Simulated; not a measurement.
# AlInSb2: a frozen normal mode, part 2 of 2

This session takes AlInSb2 and sets out to freeze in mode 10 at growing amplitude.

DFT PBEsol, scalar-relativistic, plane waves, PAW. The steps go on from the part before.

## Step 8: x = 0.105 Å

File input.yaml:

```yaml
crystal:
  lattice:
    - [4.50616554, 0.0, 0.0]
    - [0.0, 4.50616554, 0.0]
    - [0.0, 0.0, 6.34882299]
  atoms:
    - { symbol: Al, position: [0.0, 0.0233014076, 0.0] }
    - { symbol: In, position: [0.5, 0.5006821802, 0.5] }
    - { symbol: Sb, position: [0.0, 0.4948495395, 0.23336537] }
    - { symbol: Sb, position: [0.5, -0.0006563266, 0.76663463] }
basis:
  ecutwfc: 420
kpoints:
  mp_grid: { grid: [8, 8, 6] }
hamiltonian:
  xc: pbesol
scf:
  occupations: { method: gaussian, width: 0.03 }
output:
  forces: true
  stress: true
  eigenvalues: true
  write_density: true
  write_potential: true
  elf: true
  volumetric_format: npy
```

On the command line:

```console
$ dft run input.yaml --threads 2 --pin off --max-ram 5120MiB --backend cpu --events-out ev --progress --plain --runs-dir out
```

What it wrote (excerpt; [...] marks lines left out):

```text
[...]
SCF converged after 7 iterations
Free energy (F): -18866.430485 eV
[...]
E sigma→0 (E₀):  -18866.430485 eV
Fermi energy:    6.685235 eV
[...]
--- Forces (eV/Å), atoms counted from 1 ---
  atom   1  Al     0.00000000    -0.86643493    -0.13747753
  atom   2  In     0.00000000    -0.10609771    -0.00375451
  atom   3  Sb     0.00000000     0.86286391     0.13343287
  atom   4  Sb     0.00000000     0.10966779     0.00779900
[...]
--- Stress (GPa, compression-positive) ---
       -0.819229       0.000000       0.000000
        0.000000      -0.443227       1.090201
        0.000000       1.090202      -0.451915
  P = ⅓ Tr σ = -0.5715 GPa (-5.715 kbar)
--- Band table (eV; the first three rows and the last of 130) ---
  k-point 0: bands = ["-21.8830", "-21.8814", "-21.8792", "-21.8773", "-21.8657", "-21.8556", "-21.8552", "-21.8544", "-21.8519", "-21.8490", "-7.9690", "-7.9057", "-7.9054", "-7.8541", "-7.8448", "-4.1716", "-2.2713", "0.8037", "4.2043", "4.2175", "6.2063", "6.4578", "6.5209", "6.8496", [...]
[...]
```

Run time: 28 s. Hardware: 2 threads of Arm Neoverse V2, shared host; peak memory 0.62 GiB.

Density in a lattice plane of the grid's cell (edges 4.51 and 6.35 Å, at 0.023 of the third edge), which holds Al and Sb.

Ten even steps from '0' (0.01 e/Å³) to '9' (18.16 e/Å³):
```
000000000000000000
000000000000000000
000000001210000000
000000025752000000
000000027972000000
000000012421000000
000000000000000000
000000000000000000
000000000000000000
000000000000000000
000000000000000000
000000000000000000
000000000000000000
000000000000000000
000000000000000000
000000000000000000
000000000000000000
000000000000000000
000000000000000000
000000000000000000
```
Columns run along the first of these edges and rows up along the second, over one cell in 18 and 20 even steps from the bottom left corner. Atoms in the plane (fractional): Al at (0.00, 0.00), Sb at (0.50, 0.77).

ELF in the same plane.

Ten even steps from '0' (0.00) to '9' (0.90):
```
103899865556899830
138998643334689983
568996421112469986
457875310001357875
235664300000346653
123554320002345532
002355433233455320
001245554445554210
000123556665532100
000001234443210000
000000112221100000
000000000000000000
000000000000000000
111000000000000011
332110000000001123
544321000000012344
554431100000113445
123333211111233332
100355443334455300
420588766666788502
```
Columns run along the first of these edges and rows up along the second, over one cell in 18 and 20 even steps from the bottom left corner. Atoms in the plane (fractional): Al at (0.00, 0.00), Sb at (0.50, 0.77).

Both are smooth fields of the valence electrons: close to the nuclei they are not physical.

Maxima of ELF outside the ion cores: 0.92 on the Al–Sb line, 1.1 Å from Al; 0.66 on the Sb–In line, 1.3 Å from Sb.

## Step 9: At x = 0.075 Å

File input.yaml:

```yaml
crystal:
  lattice:
    - [4.50616554, 0.0, 0.0]
    - [0.0, 4.50616554, 0.0]
    - [0.0, 0.0, 6.34882299]
  atoms:
    - { symbol: Al, position: [0.0, 0.0166438626, 0.0] }
    - { symbol: In, position: [0.5, 0.5004872716, 0.5] }
    - { symbol: Sb, position: [0.0, 0.4963210997, 0.23336537] }
    - { symbol: Sb, position: [0.5, -0.0004688047, 0.76663463] }
basis:
  ecutwfc: 420
kpoints:
  mp_grid: { grid: [8, 8, 6] }
hamiltonian:
  xc: pbesol
scf:
  occupations: { method: gaussian, width: 0.03 }
output:
  forces: true
  stress: true
  eigenvalues: true
```

On the command line:

```console
$ dft run input.yaml --threads 2 --pin off --max-ram 5120MiB --backend cpu --events-out ev --progress --plain --runs-dir out
```

What it wrote (excerpt; [...] marks lines left out):

```text
Warning: RAYON_NUM_THREADS=2 ignored (pool sized by the plan → 2); use --threads N
[...]
[... 5 set-up lines as earlier in the session ...]
[...]
Crystal: 4 atoms, lattice volume = 128.916 Å³
Basis set: ecut = 420 eV, 2501 PW (Γ), exchange–correlation on 64×64×90 points (8 copies of the dense FFT grid, shifted against one another)
Bands: 28, of which v1, the nominal top of the filled ones, is band 23 counted from 1 (22 counted from 0)
[... 2 set-up lines as earlier in the session ...]
k-points: 130 of 384 (time reversal used)
[...]
the search or the solves at the SCF's close seem to have found levels that the self-consistency loop had missed (the run counts 1). By its estimate they hold under 1e-12 electrons; where the run keeps them, the occupations were computed again with them
[...]
SCF converged after 7 iterations
Free energy (F): -18866.457761 eV
[...]
E sigma→0 (E₀):  -18866.457761 eV
Fermi energy:    6.672951 eV
[...]
--- Forces (eV/Å), atoms counted from 1 ---
  atom   1  Al     0.00000000    -0.61574548    -0.06990235
  atom   2  In     0.00000000    -0.07605863    -0.00191990
  atom   3  Sb     0.00000000     0.61367591     0.07385824
  atom   4  Sb     0.00000000     0.07812719    -0.00203690
[...]
--- Stress (GPa, compression-positive) ---
       -0.794321       0.000000       0.000000
        0.000000      -0.602266       0.771855
        0.000000       0.771856      -0.547248
  P = ⅓ Tr σ = -0.6479 GPa (-6.479 kbar)
--- Band table (eV; the first three rows and the last of 130) ---
[... band rows left out ...]
[...]
```

It took 27 s on 2 threads of Arm Neoverse V2, shared host; peak memory 0.62 GiB.

## Step 10: Point x = 0.045 Å

File input.yaml:

```yaml
crystal:
  lattice:
    - [4.50616554, 0.0, 0.0]
    - [0.0, 4.50616554, 0.0]
    - [0.0, 0.0, 6.34882299]
  atoms:
    - { symbol: Al, position: [0.0, 0.0099863175, 0.0] }
    - { symbol: In, position: [0.5, 0.5002923629, 0.5] }
    - { symbol: Sb, position: [0.0, 0.4977926598, 0.23336537] }
    - { symbol: Sb, position: [0.5, -0.0002812828, 0.76663463] }
basis:
  ecutwfc: 420
kpoints:
  mp_grid: { grid: [8, 8, 6] }
hamiltonian:
  xc: pbesol
scf:
  occupations: { method: gaussian, width: 0.03 }
output:
  forces: true
  stress: true
  eigenvalues: true
```

On the command line:

```console
$ dft run input.yaml --threads 2 --pin off --max-ram 5120MiB --backend cpu --events-out ev --progress --plain --runs-dir out
```

What it wrote (excerpt; [...] marks lines left out):

```text
[...]
SCF converged after 7 iterations
Free energy (F): -18866.475871 eV
[...]
E sigma→0 (E₀):  -18866.475871 eV
Fermi energy:    6.661913 eV
[...]
--- Forces (eV/Å), atoms counted from 1 ---
  atom   1  Al     0.00000000    -0.36818948    -0.02510724
  atom   2  In     0.00000000    -0.04575040    -0.00069263
  atom   3  Sb     0.00000000     0.36714246     0.03441908
  atom   4  Sb     0.00000000     0.04679408    -0.00861893
[...]
--- Stress (GPa, compression-positive) ---
       -0.777622       0.000000       0.000000
        0.000000      -0.708429       0.460376
        0.000000       0.460376      -0.610252
  P = ⅓ Tr σ = -0.6988 GPa (-6.988 kbar)
--- Band table (eV; the first three rows and the last of 130) ---
  k-point 0: bands = ["-21.8788", "-21.8782", "-21.8766", "-21.8743", "-21.8623", "-21.8600", "-21.8531", "-21.8527", "-21.8518", "-21.8503", "-7.9637", "-7.9003", "-7.9002", "-7.8488", "-7.8396", "-4.1660", "-2.2645", "0.8124", "4.2060", "4.2085", "6.2704", "6.4576", "6.4738", "6.8500", [...]
[...]
```

It took 21 s on 2 threads of Arm Neoverse V2, shared host; peak memory 0.61 GiB.

## Step 11: At x = 0.015 Å

File input.yaml:

```yaml
crystal:
  lattice:
    - [4.50616554, 0.0, 0.0]
    - [0.0, 4.50616554, 0.0]
    - [0.0, 0.0, 6.34882299]
  atoms:
    - { symbol: Al, position: [0.0, 0.0033287725, 0.0] }
    - { symbol: In, position: [0.5, 0.5000974543, 0.5] }
    - { symbol: Sb, position: [0.0, 0.4992642199, 0.23336537] }
    - { symbol: Sb, position: [0.5, -9.37609e-05, 0.76663463] }
basis:
  ecutwfc: 420
kpoints:
  mp_grid: { grid: [8, 8, 6] }
hamiltonian:
  xc: pbesol
scf:
  occupations: { method: gaussian, width: 0.03 }
output:
  forces: true
  stress: true
  eigenvalues: true
```

On the command line:

```console
$ dft run input.yaml --threads 2 --pin off --max-ram 5120MiB --backend cpu --events-out ev --progress --plain --runs-dir out
```

What it wrote (excerpt; [...] marks lines left out):

```text
Warning: RAYON_NUM_THREADS=2 ignored (pool sized by the plan → 2); use --threads N
[...]
[... 5 set-up lines as earlier in the session ...]
[...]
Crystal: 4 atoms, lattice volume = 128.916 Å³
Basis set: ecut = 420 eV, 2501 PW (Γ), exchange–correlation on 64×64×90 points (8 copies of the dense FFT grid, shifted against one another)
Bands: 28, of which v1, the nominal top of the filled ones, is band 23 counted from 1 (22 counted from 0)
[... 2 set-up lines as earlier in the session ...]
k-points: 130 of 384 (time reversal used)
[...]
SCF iter   1: F=—  HF=-18866.493647 eV  |F-HF|=—  |Δ(HF+E_count)|=         —  Δρ=3.24e-3  dr2=2.13e-2  ethr=1.77e-3  ⟨swp⟩=7.7  Hψ=17636  notcnv=0
[...]
SCF iter   7: F=-18866.484903 eV  HF=-18866.484903 eV  |F-HF|=3.39e-9  |Δ(HF+E_count)|=   3.36e-7  Δρ=5.55e-6  dr2=3.74e-8  ethr=2.17e-10  ⟨swp⟩=4.5  Hψ=17185  notcnv=0
[...]
SCF converged after 7 iterations
Free energy (F): -18866.484903 eV
[...]
E sigma→0 (E₀):  -18866.484903 eV
Fermi energy:    6.655216 eV
[...]
--- Forces (eV/Å), atoms counted from 1 ---
  atom   1  Al     0.00000000    -0.12251960    -0.00278692
  atom   2  In     0.00000000    -0.01526912    -0.00007701
  atom   3  Sb     0.00000000     0.12220333     0.01479624
  atom   4  Sb     0.00000000     0.01558377    -0.01193229
[...]
--- Stress (GPa, compression-positive) ---
       -0.769278       0.000000       0.000000
        0.000000      -0.761586       0.153003
        0.000000       0.153003      -0.641622
  P = ⅓ Tr σ = -0.7242 GPa (-7.242 kbar)
--- Band table (eV; the first three rows and the last of 130) ---
[... band rows left out ...]
[...]
```

Wall time 21 s (2 threads of Arm Neoverse V2, shared host); peak memory 0.62 GiB.

## Step 12: Results of the scan

Collected from the runs (energy zero: the undisturbed cell):

| x (Å) | ΔE (meV/cell) | force along the mode (eV/Å) | pressure (GPa) | gap on the mesh (eV) |
| --- | --- | --- | --- | --- |
| -0.120 | 72.7 | 1.219 | -0.5 | 0.32 |
| -0.060 | 18.1 | 0.604 | -0.7 | 0.37 |
| 0.000 | 0.0 | 0.000 | -0.7 | 0.39 |
| 0.015 | 1.1 | -0.150 | -0.7 | 0.39 |
| 0.030 | 4.5 | -0.301 | -0.7 | 0.38 |
| 0.045 | 10.2 | -0.452 | -0.7 | 0.38 |
| 0.075 | 28.3 | -0.756 | -0.6 | 0.35 |
| 0.090 | 40.8 | -0.909 | -0.6 | 0.34 |
| 0.105 | 55.5 | -1.063 | -0.6 | 0.33 |

Not run, since symmetry makes them alike: 0.120 repeats -0.120, -0.090 repeats 0.090, 0.060 repeats -0.060, -0.030 repeats 0.030. Energy, pressure and gap are the same there.

## Step 13: Results

What follows sums up all 2 parts.

| quantity | value |
| --- | --- |
| harmonic wavenumber of the mode | 287 cm⁻¹ |
| the same from the force at an amplitude of 0.015 Å | 287 cm⁻¹ |

The force at the smallest amplitude gives 287 cm⁻¹ against 287 cm⁻¹ from the phonon run, so the curve is close to a parabola there. The undisturbed cell stays the lowest of the sampled points. The gap on the mesh stays between 0.32 and 0.39 eV. These runs have no spin-orbit coupling; with Sb it would split and shift bands.
